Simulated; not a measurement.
# CH6MgO2Si: a spread of methods and bases, part 2 of 2

Gaussian basis; the settings change from run to run. The steps go on from the part before.

### 6 B97/aug-cc-pVDZ

Set apart from the defaults: a grid of angular degree 11.

in.yaml

```yaml
crystal:
  periodic: [false, false, false]
  atoms:
    - {symbol: C, position_ang: [-3.099434, 0.999147, -0.173269]}
    - {symbol: O, position_ang: [-1.790986, 0.575460, -0.101370]}
    - {symbol: Mg, position_ang: [-0.126627, 0.037712, -0.002872]}
    - {symbol: O, position_ang: [1.572643, -0.511538, 0.095754]}
    - {symbol: Si, position_ang: [3.103617, -1.006975, 0.176175]}
    - {symbol: H, position_ang: [-3.750512, 0.232755, -0.617082]}
    - {symbol: H, position_ang: [-3.505808, 1.234249, 0.820648]}
    - {symbol: H, position_ang: [-3.199595, 1.905240, -0.787433]}
    - {symbol: H, position_ang: [4.015951, -0.075816, -0.551395]}
    - {symbol: H, position_ang: [3.576512, -1.085555, 1.589983]}
    - {symbol: H, position_ang: [3.269739, -2.361780, -0.428538]}
basis:
  gaussian: {orbitals: aug-cc-pVDZ, final_grid: {core_spheres: 5, valence_spheres: 4, degree: 11}}
hamiltonian: {xc: {name: B97}}
```

On the command line:

```sh
> dft run in.yaml --threads 4 --pin off --events-out ev --progress --plain --max-ram 10444MiB
```

Log (excerpt; [...] marks lines left out):

```text
Functional definition: B97
  name "B97"
  cite "Becke, J. Chem. Phys. 107, 8554 (1997) doi:10.1063/1.475007"
[...]
      + integral(e_c_pw_opposite_spin*poly(b97_u_opposite, cos0, cos1, cos2))
1624 factors; their error is unknown
[...]
mean field -18550.68479329 eV, -681.7250920475 hartree, gradient 5.9e-5 eV, S^2 0.000000; 0 other end points of the search recorded, 0 dependent functions left out
reference -18550.68486160 eV, -681.7250945581 hartree; 27, 27 occupied and 150, 150 virtual orbitals, 1624 factors
Total energy: -18550.68486160 eV, -681.7250945581 hartree
```

Run time: 1.7 s. Hardware: 4 threads of Arm Neoverse V1, shared host; peak memory 0.35 GiB.

### 7 revPBE0/STO-3G

Set apart from the defaults: charge -1, multiplicity 2, atoms shaken by 0.08 Å, high accuracy.

in.yaml

```yaml
crystal:
  periodic: [false, false, false]
  atoms:
    - {symbol: C, position_ang: [-3.088112, 0.973293, -0.299037]}
    - {symbol: O, position_ang: [-1.811372, 0.641437, -0.208394]}
    - {symbol: Mg, position_ang: [-0.137512, 0.033320, 0.140956]}
    - {symbol: O, position_ang: [1.437091, -0.607987, 0.048341]}
    - {symbol: Si, position_ang: [3.174486, -1.075772, 0.162230]}
    - {symbol: H, position_ang: [-3.779915, 0.122099, -0.515318]}
    - {symbol: H, position_ang: [-3.507145, 1.225250, 0.722556]}
    - {symbol: H, position_ang: [-3.199607, 1.839318, -0.797142]}
    - {symbol: H, position_ang: [3.966346, -0.098084, -0.568955]}
    - {symbol: H, position_ang: [3.591823, -1.220204, 1.662729]}
    - {symbol: H, position_ang: [3.366794, -2.350720, -0.405928]}
basis:
  gaussian: {orbitals: STO-3G}
total_charge: -1
magnetization: {spin_polarized: true, initial_magnetization: 1}
hamiltonian: {xc: {name: revPBE0}}
accuracy: high
output: {forces: true}
```

Launched as before.

Log (excerpt; [...] marks lines left out):

```text
Functional definition: revPBE0
  name "revPBE0"
  cite "Zhang & Yang, Phys. Rev. Lett. 80, 890 (1998) doi:10.1103/PhysRevLett.80.890"
  cite "Adamo & Barone, J. Chem. Phys. 110, 6158 (1999) doi:10.1063/1.478522"
  cite "Perdew, Burke & Ernzerhof, Phys. Rev. Lett. 77, 3865 (1996) doi:10.1103/PhysRevLett.77.3865"
[...]
737 factors; integrals over basis functions are off by at most 2.8e-8 eV
[...]
mean field -18309.83680679 eV, -672.8740917966 hartree, gradient 1.7e-8 eV, S^2 0.754425; 0 other end points of the search recorded, 0 dependent functions left out
[...]
reference -18309.83680956 eV, -672.8740918980 hartree; 28, 27 occupied and 11, 12 virtual orbitals, 737 factors
Total energy: -18309.83680956 eV, -672.8740918980 hartree
Atom 0 at    -3.088112     0.973293    -0.299037 Å, force     0.218465    -4.020787     5.178519 eV/Å
Atom 1 at    -1.811372     0.641437    -0.208394 Å, force     3.315404    -1.012184    -0.752145 eV/Å
Atom 2 at    -0.137512     0.033320     0.140956 Å, force    -2.091932     0.840710     0.720145 eV/Å
Atom 3 at     1.437091    -0.607987     0.048341 Å, force     3.982506    -1.428380    -0.101612 eV/Å
Atom 4 at     3.174486    -1.075772     0.162230 Å, force    -4.104318     1.720023     2.007649 eV/Å
Atom 5 at    -3.779915     0.122099    -0.515318 Å, force    -0.977270     0.073906    -1.567611 eV/Å
Atom 6 at    -3.507145     1.225250     0.722556 Å, force    -0.754673     0.618863     0.629615 eV/Å
Atom 7 at    -3.199607     1.839318    -0.797142 Å, force    -2.189480     4.537033    -3.874499 eV/Å
Atom 8 at     3.966346    -0.098084    -0.568955 Å, force     1.100409    -0.231320     0.203901 eV/Å
Atom 9 at     3.591823    -1.220204     1.662729 Å, force     0.399086     0.203637    -1.883833 eV/Å
Atom 10 at     3.366794    -2.350720    -0.405928 Å, force     1.101804    -1.301500    -0.560129 eV/Å
Dipole moment:     0.161308    -0.002803    -0.007783 e Å
```

Run time: 3 s. Hardware: 4 threads of Arm Neoverse V1, shared host; peak memory 0.25 GiB.

Largest force 6.560 eV/Å, ⟨S²⟩ 0.754.

### 8 BHLYP/cc-pVDZ

Options: atoms shaken by 0.08 Å, the search for lower states set to light.

in.yaml

```yaml
crystal:
  periodic: [false, false, false]
  atoms:
    - {symbol: C, position_ang: [-3.124716, 0.993105, -0.300273]}
    - {symbol: O, position_ang: [-1.779221, 0.584046, -0.016689]}
    - {symbol: Mg, position_ang: [-0.136256, -0.046012, -0.038130]}
    - {symbol: O, position_ang: [1.478084, -0.521828, 0.116066]}
    - {symbol: Si, position_ang: [3.158284, -0.979688, 0.255751]}
    - {symbol: H, position_ang: [-3.838055, 0.362323, -0.801987]}
    - {symbol: H, position_ang: [-3.529318, 1.248419, 0.637863]}
    - {symbol: H, position_ang: [-3.263776, 1.990102, -0.725225]}
    - {symbol: H, position_ang: [3.951419, -0.010558, -0.644238]}
    - {symbol: H, position_ang: [3.502314, -1.054350, 1.640011]}
    - {symbol: H, position_ang: [3.502896, -2.274050, -0.301095]}
basis:
  gaussian: {orbitals: cc-pVDZ}
hamiltonian: {xc: {name: BHLYP}}
scf: {lower_state_search: light}
output: {forces: true}
```

Launched as before.

Log (excerpt; [...] marks lines left out):

```text
Functional definition: BHLYP
  name "BHLYP"
  cite "Becke, J. Chem. Phys. 98, 1372 (1993) doi:10.1063/1.464304"
  cite "Becke, Phys. Rev. A 38, 3098 (1988) doi:10.1103/PhysRevA.38.3098"
  cite "Lee, Yang & Parr, Phys. Rev. B 37, 785 (1988) doi:10.1103/PhysRevB.37.785"
[...]
988 factors; integrals over basis functions are off by at most 1.0e-3 eV
[...]
mean field -18550.34461964 eV, -681.7125908967 hartree, gradient 2.7e-5 eV, S^2 0.000000; 0 other end points of the search recorded, 0 dependent functions left out
[...]
reference -18550.34483069 eV, -681.7125986525 hartree; 27, 27 occupied and 81, 81 virtual orbitals, 988 factors
Total energy: -18550.34483069 eV, -681.7125986525 hartree
Atom 0 at    -3.124716     0.993105    -0.300273 Å, force     1.968981     0.954341     1.164855 eV/Å
Atom 1 at    -1.779221     0.584046    -0.016689 Å, force    -2.100232     0.291802    -1.449222 eV/Å
Atom 2 at    -0.136256    -0.046012    -0.038130 Å, force    -2.286749     0.751939    -0.156449 eV/Å
Atom 3 at     1.478084    -0.521828     0.116066 Å, force     4.873306    -1.640929     0.404143 eV/Å
Atom 4 at     3.158284    -0.979688     0.255751 Å, force    -2.598563     1.794565    -1.892438 eV/Å
Atom 5 at    -3.838055     0.362323    -0.801987 Å, force     0.280836    -1.122681    -0.477376 eV/Å
Atom 6 at    -3.529318     1.248419     0.637863 Å, force    -1.104439    -0.304211     1.776831 eV/Å
Atom 7 at    -3.263776     1.990102    -0.725225 Å, force     0.934125     0.151456    -1.043233 eV/Å
Atom 8 at     3.951419    -0.010558    -0.644238 Å, force    -0.268439    -0.354587     0.880488 eV/Å
Atom 9 at     3.502314    -1.054350     1.640011 Å, force     0.460365     0.276449     1.105553 eV/Å
Atom 10 at     3.502896    -2.274050    -0.301095 Å, force    -0.159191    -0.798145    -0.313152 eV/Å
Dipole moment:    -0.107250    -0.054412    -0.062006 e Å
```

Run time: 1.7 s. Hardware: 4 threads of Arm Neoverse V1, shared host.

Largest force 5.158 eV/Å, dipole 0.65 D.

### 9 LC-wPBE/ANO-RCC-VTZP

Set apart from the defaults: multiplicity 3, restricted open-shell orbitals, the search for lower states set to light.

in.yaml

```yaml
crystal:
  periodic: [false, false, false]
  atoms:
    - {symbol: C, position_ang: [-3.099434, 0.999147, -0.173269]}
    - {symbol: O, position_ang: [-1.790986, 0.575460, -0.101370]}
    - {symbol: Mg, position_ang: [-0.126627, 0.037712, -0.002872]}
    - {symbol: O, position_ang: [1.572643, -0.511538, 0.095754]}
    - {symbol: Si, position_ang: [3.103617, -1.006975, 0.176175]}
    - {symbol: H, position_ang: [-3.750512, 0.232755, -0.617082]}
    - {symbol: H, position_ang: [-3.505808, 1.234249, 0.820648]}
    - {symbol: H, position_ang: [-3.199595, 1.905240, -0.787433]}
    - {symbol: H, position_ang: [4.015951, -0.075816, -0.551395]}
    - {symbol: H, position_ang: [3.576512, -1.085555, 1.589983]}
    - {symbol: H, position_ang: [3.269739, -2.361780, -0.428538]}
basis:
  gaussian: {orbitals: ANO-RCC-VTZP}
magnetization: {spin_polarized: false, initial_magnetization: 2}
hamiltonian: {xc: {name: LC-wPBE}}
scf: {lower_state_search: light}
output: {forces: true}
```

Launched as before.

Log (excerpt; [...] marks lines left out):

```text
Functional definition: LC-wPBE
  name "LC-wPBE"
  cite "Vydrov & Scuseria, J. Chem. Phys. 125, 234109 (2006) doi:10.1063/1.2409292"
  cite "Heyd & Scuseria, J. Chem. Phys. 120, 7274 (2004) doi:10.1063/1.1668634"
  cite "Ernzerhof & Perdew, J. Chem. Phys. 109, 3313 (1998) doi:10.1063/1.476928"
  cite "Perdew, Burke & Ernzerhof, Phys. Rev. Lett. 77, 3865 (1996) doi:10.1103/PhysRevLett.77.3865"
  parent pbe
[...]
1696 factors; their error is unknown
581 factors; integrals over basis functions are off by at most 3.7e-5 eV
[...]
mean field -18572.61097554 eV, -682.5308643834 hartree, gradient 1.3e-9 eV, S^2 2.000000; 12 other end points of the search recorded, 0 dependent functions left out
[...]
reference -18572.61097556 eV, -682.5308643840 hartree; 28, 26 occupied and 214, 216 virtual orbitals, 1696 factors
Total energy: -18572.61097556 eV, -682.5308643840 hartree
Relativity: scalar
[...]
Atom 1 at    -1.790986     0.575460    -0.101370 Å, force    -4.693780     1.794357    -0.500335 eV/Å
Atom 2 at    -0.126627     0.037712    -0.002872 Å, force     3.584059    -1.138336     0.202942 eV/Å
Atom 3 at     1.572643    -0.511538     0.095754 Å, force     0.536994    -0.178997     0.031327 eV/Å
Atom 4 at     3.103617    -1.006975     0.176175 Å, force    -0.152345     0.047877    -0.006468 eV/Å
Atom 5 at    -3.750512     0.232755    -0.617082 Å, force     0.394532     0.120606    -0.314204 eV/Å
Atom 6 at    -3.505808     1.234249     0.820648 Å, force     0.413731     0.241319    -0.120524 eV/Å
Atom 7 at    -3.199595     1.905240    -0.787433 Å, force     0.466680    -0.023822    -0.101134 eV/Å
Atom 8 at     4.015951    -0.075816    -0.551395 Å, force     0.021308    -0.065508     0.038384 eV/Å
Atom 9 at     3.576512    -1.085555     1.589983 Å, force     0.043256    -0.017088    -0.064209 eV/Å
Atom 10 at     3.269739    -2.361780    -0.428538 Å, force     0.057757     0.043606     0.032093 eV/Å
Dipole moment:    -1.858084     0.618605    -0.123201 e Å
```

Wall time 4.4 min (4 threads of Arm Neoverse V1, shared host); peak memory 1.6 GiB.

Largest force 5.050 eV/Å, dipole 9.42 D.

### 10 r2SCAN0/STO-3G

This run has a point charge of 2.00 e beside it, high accuracy.

Edit in.yaml of step 9 so:

```diff
@@ -15,6 +15,4 @@
 basis:
-  gaussian: {orbitals: ANO-RCC-VTZP}
-magnetization: {spin_polarized: false, initial_magnetization: 2}
-hamiltonian: {xc: {name: LC-wPBE}}
-scf: {lower_state_search: light}
-output: {forces: true}
+  gaussian: {orbitals: STO-3G, point_charges: [{charge: 2.00, position_ang: [7.482, 0.477, -0.727]}]}
+hamiltonian: {xc: {name: r2SCAN0}}
+accuracy: high
```

Same command.

Log (excerpt; [...] marks lines left out):

```text
Functional definition: r2SCAN0
  name "r2SCAN0"
  cite "Bursch, Neugebauer, Ehlert & Grimme, J. Chem. Phys. 156, 134105 (2022) doi:10.1063/5.0086040"
  cite "Furness, Kaplan, Ning, Perdew & Sun, J. Phys. Chem. Lett. 11, 8208 (2020) doi:10.1021/acs.jpclett.0c02405"
  cite "Furness, Kaplan, Ning, Perdew & Sun, J. Phys. Chem. Lett. 11, 9248 (2020) doi:10.1021/acs.jpclett.0c03077"
  parent r2scan
[...]
737 factors; integrals over basis functions are off by at most 3.1e-8 eV
[...]
mean field -18319.01371209 eV, -673.2113368458 hartree, gradient 6.1e-8 eV, S^2 0.000000; 0 other end points of the search recorded, 0 dependent functions left out
reference -18319.01371261 eV, -673.2113368651 hartree; 27, 27 occupied and 12, 12 virtual orbitals, 737 factors
Total energy: -18319.01371261 eV, -673.2113368651 hartree
```

It took 2.8 s on 4 threads of Arm Neoverse V1, shared host.

### 11 All runs side by side

```
               level  charge  multiplicity               geometry  functions  energy (eV)     time
          RPBE/6-31G       0             1                relaxed         65   -18549.096    0.9 s
       PBE0/def2-SVP       0             1                relaxed        108   -18533.631    1.4 s
      B3LYP5/cc-pVDZ       0             3                 shaken        108   -18541.648     16 s
   CAM-B3LYP/cc-pVDZ       0             1                 shaken        108   -18546.261      6 s
     B97/aug-cc-pVDZ       0             1                relaxed        177   -18550.685    1.7 s
      revPBE0/STO-3G      -1             2                 shaken         39   -18309.837      3 s
       BHLYP/cc-pVDZ       0             1                 shaken        108   -18550.345    1.7 s
LC-wPBE/ANO-RCC-VTZP       0             3                relaxed        242   -18572.611  4.4 min
      r2SCAN0/STO-3G       0             1  relaxed, point charge         39   -18319.014    2.8 s
```

### 12 Summary of results

What follows sums up all 2 parts.

| quantity | value |
| --- | --- |
| runs | 9 |
| quickest | RPBE/6-31G, 0.9 s |
| slowest | LC-wPBE/ANO-RCC-VTZP, 4.4 min |
| spread of total energies, same state and geometry | 17.1 eV |
| dipole, same state and geometry | 1.49 to 1.64 D |

**Reading.** Run time spans a factor of 294, from RPBE/6-31G to LC-wPBE/ANO-RCC-VTZP. The jobs differ in tasks and options as well as level. At the PBE0-D4/def2-TZVP geometry and in the same state, runs without warnings or point charges leave forces up to 3.15 eV/Å (RPBE/6-31G), against 17.2 eV/Å where the atoms were moved.
